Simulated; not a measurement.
# Zr2O: sliding across a plane

Aim: for Zr2O, slide the crystal rigidly across a (1 0 0) plane.

Method: DFT PBE, scalar-relativistic, plane waves, PAW.

2 further runs of the same task are left out: 2 set aside as unsound or not needed. Runs told in other sessions of the task aren't counted.

## 1. The system as given

The structure is cubic, space group Pn-3m (No. 224). Conventional cell: a = 4.852 Å, b = 4.852 Å, c = 4.852 Å, α = 90.00°, β = 90.00°, γ = 90.00°. Zr (site symmetry -3m) is surrounded by 2 O at 2.10 Å. O (site symmetry -43m) is surrounded by 4 Zr at 2.10 Å.

Structure file:

```
Zr O
1.0
     0.00000   -4.85243    0.00000
     0.00000    0.00000   -4.85243
     9.70485    0.00000    0.00000
Zr O
8 4
Direct
  0.75000 0.25000 0.12500
  0.75000 0.25000 0.62500
  0.75000 0.75000 0.37500
  0.75000 0.75000 0.87500
  0.25000 0.75000 0.12500
  0.25000 0.75000 0.62500
  0.25000 0.25000 0.37500
  0.25000 0.25000 0.87500
  0.00000 0.00000 0.00000
  0.00000 0.00000 0.50000
  0.50000 0.50000 0.25000
  0.50000 0.50000 0.75000
```

It goes back to an entry of the Materials Project, which need not be the stable form.

It is built from the cell relaxed beforehand with the same method (19.04 Å³/atom).

## 2. The reference cell

The cell is repeated 2 times, 12 atoms in all. The reference gives a free energy of -35749.6620 eV, pressure 0.00 GPa, largest force 0.000 eV/Å and gap on the mesh none (metal). It was computed beforehand with the settings of the runs below.

## 3. Setting up sliding across a plane

The cut lies on the cell's a–b face, a (1 0 0) plane of area 23.55 Å², between layers 1.21 Å apart (O below, Zr above); the cell is 9.7 Å thick. Vector c is tilted by f times 1·a + 1·b (length 6.862 Å) with the atoms' Cartesian places fixed: one unrelaxed fault per cell.

## 4. At f = 0.167

input.yaml

```yaml
crystal:
  lattice:
    - [0.0, -4.8524254661, 0.0]
    - [0.0, 0.0, -4.8524254661]
    - [9.7048509322, -0.8088993252, -0.8088993252]
  atoms:
    - { symbol: Zr, position: [0.73958125, 0.23958125, 0.0625] }
    - { symbol: Zr, position: [0.65623125, 0.15623125, 0.5625] }
    - { symbol: Zr, position: [0.69790625, 0.69790625, 0.3125] }
    - { symbol: Zr, position: [0.61455625, 0.61455625, 0.8125] }
    - { symbol: Zr, position: [0.23958125, 0.73958125, 0.0625] }
    - { symbol: Zr, position: [0.15623125, 0.65623125, 0.5625] }
    - { symbol: Zr, position: [0.19790625, 0.19790625, 0.3125] }
    - { symbol: Zr, position: [0.11455625, 0.11455625, 0.8125] }
    - { symbol: O, position: [0.84371875, -0.15628125, 0.9375] }
    - { symbol: O, position: [0.92706875, -0.07293125, 0.4375] }
    - { symbol: O, position: [0.46874375, 0.46874375, 0.1875] }
    - { symbol: O, position: [0.38539375, 0.38539375, 0.6875] }
basis:
  ecutwfc: 420
kpoints:
  mp_grid: { grid: [10, 10, 5] }
hamiltonian:
  xc: pbe
scf:
  occupations: { method: gaussian, width: 0.15 }
output:
  forces: true
  stress: true
  eigenvalues: true
```

The run is started by

```console
> dft run input.yaml --threads 2 --pin off --max-ram 5120MiB --backend cpu --events-out ev --progress --plain --runs-dir out
```

Output, shortened:

```text
Warning: RAYON_NUM_THREADS=2 ignored (pool sized by the plan → 2); use --threads N
[...]
Pseudopotentials: kind: paw
Pseudopotential: Zr, paw, valence charge 12, recommended cutoff 420 eV (normal), Zr.paw
Pseudopotential: O, paw, valence charge 6, recommended cutoff 420 eV (normal), O.paw
Functional definition: PBE
[...]
Crystal: 12 atoms, lattice volume = 228.511 Å³
Basis set: ecut = 420 eV, 4439 PW (Γ), exchange–correlation on 72×72×144 points (8 copies of the dense FFT grid, shifted against one another)
Bands: 72, of which v1, the nominal top of the filled ones, is band 60 counted from 1 (59 counted from 0)
Symmetry: 2 space group operations
Space group: Cm (ITA 8), of the structure as read, at distance tolerance 6.1e-5 Å
k-points: 141 of 500 (time reversal used)
[...]
SCF iter   1: F=—  HF=-35748.405012 eV  |F-HF|=—  |Δ(HF+E_count)|=         —  Δρ=6.89e-3  dr2=2.05e-1  ethr=1.77e-3  ⟨swp⟩=6.1  Hψ=40909  notcnv=0
[...]
SCF iter   9: F=-35748.392465 eV  HF=-35748.392465 eV  |F-HF|=8.02e-8  |Δ(HF+E_count)|=   1.25e-8  Δρ=4.82e-6  dr2=9.98e-8  ethr=8.33e-11  ⟨swp⟩=9.8  Hψ=35430  notcnv=0
[...]
SCF converged after 9 iterations
Free energy (F): -35748.392465 eV
[...]
E sigma→0 (E₀):  -35748.309171 eV
Entropy (-TS):   -0.166588 eV (-13.882 meV/atom)
Fermi energy:    12.559631 eV
[...]
--- Forces (eV/Å), atoms counted from 1 ---
  atom   1  Zr     0.63620361     0.51590944     0.83563629
  atom   2  Zr    -0.06087209    -0.02260657     0.08019407
  atom   3  Zr     0.21198222    -0.06779444    -0.06779444
  atom   4  Zr    -1.05680648    -0.71534465    -0.71534465
  atom   5  Zr     0.63620361     0.83563629     0.51590944
  atom   6  Zr    -0.06087209     0.08019407    -0.02260657
  atom   7  Zr    -0.11658887     0.17411253     0.17411253
  atom   8  Zr    -1.48946118     0.12819492     0.12819492
[...]
--- Stress (GPa, compression-positive) ---
        1.405625       1.128585       1.128585
        1.128585      -2.007551      -0.509838
        1.128585      -0.509838      -2.007551
  P = ⅓ Tr σ = -0.8698 GPa (-8.698 kbar)
--- Band table (eV; the first three rows and the last of 141) ---
[...]
```

Run time: 49 s. Hardware: 2 threads of INTEL XEON PLATINUM 8581C at 2.30GHz (Emerald Rapids), shared host; peak memory 1.7 GiB.

## 5. At f = 0.333

input.yaml

```yaml
crystal:
  lattice:
    - [0.0, -4.8524254661, 0.0]
    - [0.0, 0.0, -4.8524254661]
    - [9.7048509322, -1.6173134079, -1.6173134079]
  atoms:
    - { symbol: Zr, position: [0.72916875, 0.22916875, 0.0625] }
    - { symbol: Zr, position: [0.56251875, 0.06251875, 0.5625] }
    - { symbol: Zr, position: [0.64584375, 0.64584375, 0.3125] }
    - { symbol: Zr, position: [0.47919375, 0.47919375, 0.8125] }
    - { symbol: Zr, position: [0.22916875, 0.72916875, 0.0625] }
    - { symbol: Zr, position: [0.06251875, 0.56251875, 0.5625] }
    - { symbol: Zr, position: [0.14584375, 0.14584375, 0.3125] }
    - { symbol: Zr, position: [-0.02080625, -0.02080625, 0.8125] }
    - { symbol: O, position: [0.68753125, -0.31246875, 0.9375] }
    - { symbol: O, position: [0.85418125, -0.14581875, 0.4375] }
    - { symbol: O, position: [0.43750625, 0.43750625, 0.1875] }
    - { symbol: O, position: [0.27085625, 0.27085625, 0.6875] }
basis:
  ecutwfc: 420
kpoints:
  mp_grid: { grid: [10, 10, 5] }
hamiltonian:
  xc: pbe
scf:
  occupations: { method: gaussian, width: 0.15 }
output:
  forces: true
  stress: true
  eigenvalues: true
```

The run is started by

```console
> dft run input.yaml --threads 2 --pin off --max-ram 5120MiB --backend cpu --events-out ev --progress --plain --runs-dir out
```

Output, shortened:

```text
Warning: RAYON_NUM_THREADS=2 ignored (pool sized by the plan → 2); use --threads N
[...]
[... 4 set-up lines as earlier in the session ...]
[...]
Crystal: 12 atoms, lattice volume = 228.511 Å³
Basis set: ecut = 420 eV, 4463 PW (Γ), exchange–correlation on 72×72×144 points (8 copies of the dense FFT grid, shifted against one another)
Bands: 72, of which v1, the nominal top of the filled ones, is band 60 counted from 1 (59 counted from 0)
[... 2 set-up lines as earlier in the session ...]
k-points: 141 of 500 (time reversal used)
[...]
SCF converged after 10 iterations
Free energy (F): -35747.822738 eV
[...]
E sigma→0 (E₀):  -35747.739609 eV
Entropy (-TS):   -0.166257 eV (-13.855 meV/atom)
Fermi energy:    12.552122 eV
[...]
--- Forces (eV/Å), atoms counted from 1 ---
  atom   1  Zr     0.66947039    -0.42128111    -0.33117273
  atom   2  Zr    -0.05573555    -0.17476972     0.03355894
  atom   3  Zr     0.14707114    -0.00222978    -0.00222978
  atom   4  Zr    -1.23490227    -0.10017118    -0.10017118
  atom   5  Zr     0.66947039    -0.33117273    -0.42128111
  atom   6  Zr    -0.05573555     0.03355894    -0.17476972
  atom   7  Zr    -0.21571779     0.29124217     0.29124217
  atom   8  Zr    -1.04091926     1.01390607     1.01390607
[...]
--- Stress (GPa, compression-positive) ---
        1.858599      -1.153619      -1.153619
       -1.153619      -1.376711      -0.804465
       -1.153619      -0.804465      -1.376711
  P = ⅓ Tr σ = -0.2983 GPa (-2.983 kbar)
--- Band table (eV; the first three rows and the last of 141) ---
[...]
```

It took 51 s on 2 threads of INTEL XEON PLATINUM 8581C at 2.30GHz (Emerald Rapids), shared host; peak memory 1.6 GiB.

## 6. At f = 0.500

input.yaml

```yaml
crystal:
  lattice:
    - [0.0, -4.8524254661, 0.0]
    - [0.0, 0.0, -4.8524254661]
    - [9.7048509322, -2.426212733, -2.426212733]
  atoms:
    - { symbol: Zr, position: [0.71875, 0.21875, 0.0625] }
    - { symbol: Zr, position: [0.46875, -0.03125, 0.5625] }
    - { symbol: Zr, position: [0.59375, 0.59375, 0.3125] }
    - { symbol: Zr, position: [0.34375, 0.34375, 0.8125] }
    - { symbol: Zr, position: [0.21875, 0.71875, 0.0625] }
    - { symbol: Zr, position: [-0.03125, 0.46875, 0.5625] }
    - { symbol: Zr, position: [0.09375, 0.09375, 0.3125] }
    - { symbol: Zr, position: [-0.15625, -0.15625, 0.8125] }
    - { symbol: O, position: [0.53125, -0.46875, 0.9375] }
    - { symbol: O, position: [0.78125, -0.21875, 0.4375] }
    - { symbol: O, position: [0.40625, 0.40625, 0.1875] }
    - { symbol: O, position: [0.15625, 0.15625, 0.6875] }
basis:
  ecutwfc: 420
kpoints:
  mp_grid: { grid: [10, 10, 5] }
hamiltonian:
  xc: pbe
scf:
  occupations: { method: gaussian, width: 0.15 }
output:
  forces: true
  stress: true
  eigenvalues: true
```

The run is started by

```console
> dft run input.yaml --threads 2 --pin off --max-ram 5120MiB --backend cpu --events-out ev --progress --plain --runs-dir out
```

Output, shortened:

```text
Warning: crystal.symmetry: narrowed to the stabiliser of the k-point mesh — unitary ops 8 → 4; excluded 4 operations that carry a point of the 10×10×5 mesh (shift [0, 0, 0]) off the mesh (the run samples exactly the mesh kpoints.mp_grid names, as under crystal.symmetry.detect: false, and [...]
Warning: RAYON_NUM_THREADS=2 ignored (pool sized by the plan → 2); use --threads N
[...]
[... 4 set-up lines as earlier in the session ...]
[...]
Crystal: 12 atoms, lattice volume = 228.511 Å³
Basis set: ecut = 420 eV, 4469 PW (Γ), exchange–correlation on 72×72×144 points (8 copies of the dense FFT grid, shifted against one another)
Bands: 72, of which v1, the nominal top of the filled ones, is band 60 counted from 1 (59 counted from 0)
Symmetry: 4 space group operations
k-points: 141 of 500
[...]
SCF iter   1: F=—  HF=-35749.651140 eV  |F-HF|=—  |Δ(HF+E_count)|=         —  Δρ=9.34e-3  dr2=8.10e-1  ethr=1.77e-3  ⟨swp⟩=6.0  Hψ=40473  notcnv=0
[...]
SCF iter  10: F=-35749.577583 eV  HF=-35749.577583 eV  |F-HF|=3.55e-9  |Δ(HF+E_count)|=   1.67e-8  Δρ=1.84e-6  dr2=7.95e-9  ethr=8.33e-11  ⟨swp⟩=10.1  Hψ=33850  notcnv=0
[...]
SCF converged after 10 iterations
Free energy (F): -35749.577583 eV
[...]
E sigma→0 (E₀):  -35749.494878 eV
Entropy (-TS):   -0.165410 eV (-13.784 meV/atom)
Fermi energy:    12.567270 eV
[...]
--- Forces (eV/Å), atoms counted from 1 ---
  atom   1  Zr     0.00000000    -0.02230269     0.02230269
  atom   2  Zr    -0.00000000     0.00000000     0.00000000
  atom   3  Zr     0.02146075    -0.03040131    -0.03040131
  atom   4  Zr    -0.02146075     0.03040131     0.03040131
  atom   5  Zr    -0.00000000     0.02230269    -0.02230269
  atom   6  Zr    -0.00000000    -0.00000000     0.00000000
  atom   7  Zr     0.02157327     0.03047911     0.03047911
  atom   8  Zr    -0.02157327    -0.03047911    -0.03047911
[...]
--- Stress (GPa, compression-positive) ---
        0.943020      -0.001240      -0.001240
       -0.001240      -0.467217      -0.026871
       -0.001240      -0.026871      -0.467217
  P = ⅓ Tr σ = 0.0029 GPa (0.029 kbar)
--- Band table (eV; the first three rows and the last of 141) ---
[...]
```

Wall time 38 s (2 threads of INTEL XEON PLATINUM 8581C at 2.30GHz (Emerald Rapids), shared host); peak memory 1.6 GiB.

## 7. Point f = 0.083

input.yaml

```yaml
crystal:
  lattice:
    - [0.0, -4.8524254661, 0.0]
    - [0.0, 0.0, -4.8524254661]
    - [9.7048509322, -0.4042070413, -0.4042070413]
  atoms:
    - { symbol: Zr, position: [0.74479375, 0.24479375, 0.0625] }
    - { symbol: Zr, position: [0.70314375, 0.20314375, 0.5625] }
    - { symbol: Zr, position: [0.72396875, 0.72396875, 0.3125] }
    - { symbol: Zr, position: [0.68231875, 0.68231875, 0.8125] }
    - { symbol: Zr, position: [0.24479375, 0.74479375, 0.0625] }
    - { symbol: Zr, position: [0.20314375, 0.70314375, 0.5625] }
    - { symbol: Zr, position: [0.22396875, 0.22396875, 0.3125] }
    - { symbol: Zr, position: [0.18231875, 0.18231875, 0.8125] }
    - { symbol: O, position: [0.92190625, -0.07809375, 0.9375] }
    - { symbol: O, position: [0.96355625, -0.03644375, 0.4375] }
    - { symbol: O, position: [0.48438125, 0.48438125, 0.1875] }
    - { symbol: O, position: [0.44273125, 0.44273125, 0.6875] }
basis:
  ecutwfc: 420
kpoints:
  mp_grid: { grid: [10, 10, 5] }
hamiltonian:
  xc: pbe
scf:
  occupations: { method: gaussian, width: 0.15 }
output:
  forces: true
  stress: true
  eigenvalues: true
```

The run is started by

```console
> dft run input.yaml --threads 2 --pin off --max-ram 5120MiB --backend cpu --events-out ev --progress --plain --runs-dir out
```

Output, shortened:

```text
[...]
SCF converged after 9 iterations
Free energy (F): -35749.262576 eV
[...]
E sigma→0 (E₀):  -35749.167797 eV
Entropy (-TS):   -0.189558 eV (-15.797 meV/atom)
Fermi energy:    12.571479 eV
[...]
--- Forces (eV/Å), atoms counted from 1 ---
  atom   1  Zr     0.17694022     0.38713367     0.61957037
  atom   2  Zr     0.00117564     0.00849296     0.04085344
  atom   3  Zr     0.24634463    -0.03050111    -0.03050111
  atom   4  Zr    -0.13673881    -0.44480757    -0.44480757
  atom   5  Zr     0.17694022     0.61957037     0.38713367
  atom   6  Zr     0.00117564     0.04085344     0.00849296
  atom   7  Zr    -0.19192048     0.06400925     0.06400925
  atom   8  Zr    -0.70576130    -0.20474312    -0.20474312
[...]
--- Stress (GPa, compression-positive) ---
        0.180426       1.203836       1.203836
        1.203836      -0.627151       0.245355
        1.203836       0.245355      -0.627151
  P = ⅓ Tr σ = -0.3580 GPa (-3.580 kbar)
--- Band table (eV; the first three rows and the last of 141) ---
[...]
```

Wall time 50 s (2 threads of INTEL XEON PLATINUM 8581C at 2.30GHz (Emerald Rapids), shared host); peak memory 1.7 GiB.

## 8. All points together

The scan, with free energies counted from the undisturbed cell:

| f | γ (mJ/m²) | shear traction (GPa) |
| --- | --- | --- |
| 0.000 | 0 | 0.0 |
| 0.083 | 272 | 9.0 |
| 0.167 | 864 | 10.1 |
| 0.333 | 1251 | -8.0 |
| 0.500 | 57 | 0.0 |

Not run, since symmetry makes them alike: 0.667 repeats 0.333, 0.833 repeats 0.167. Energy, pressure and gap are the same there.

## 9. What came out

```
                      quantity                    value
  highest fault energy sampled  1251 mJ/m² at f = 0.333
largest shear traction sampled                 10.1 GPa
```

What this shows: The highest point computed is 1251 mJ/m², at f = 0.333; the true top can lie between points. Nothing is relaxed, so these energies are upper bounds; letting the layers move apart would lower them.
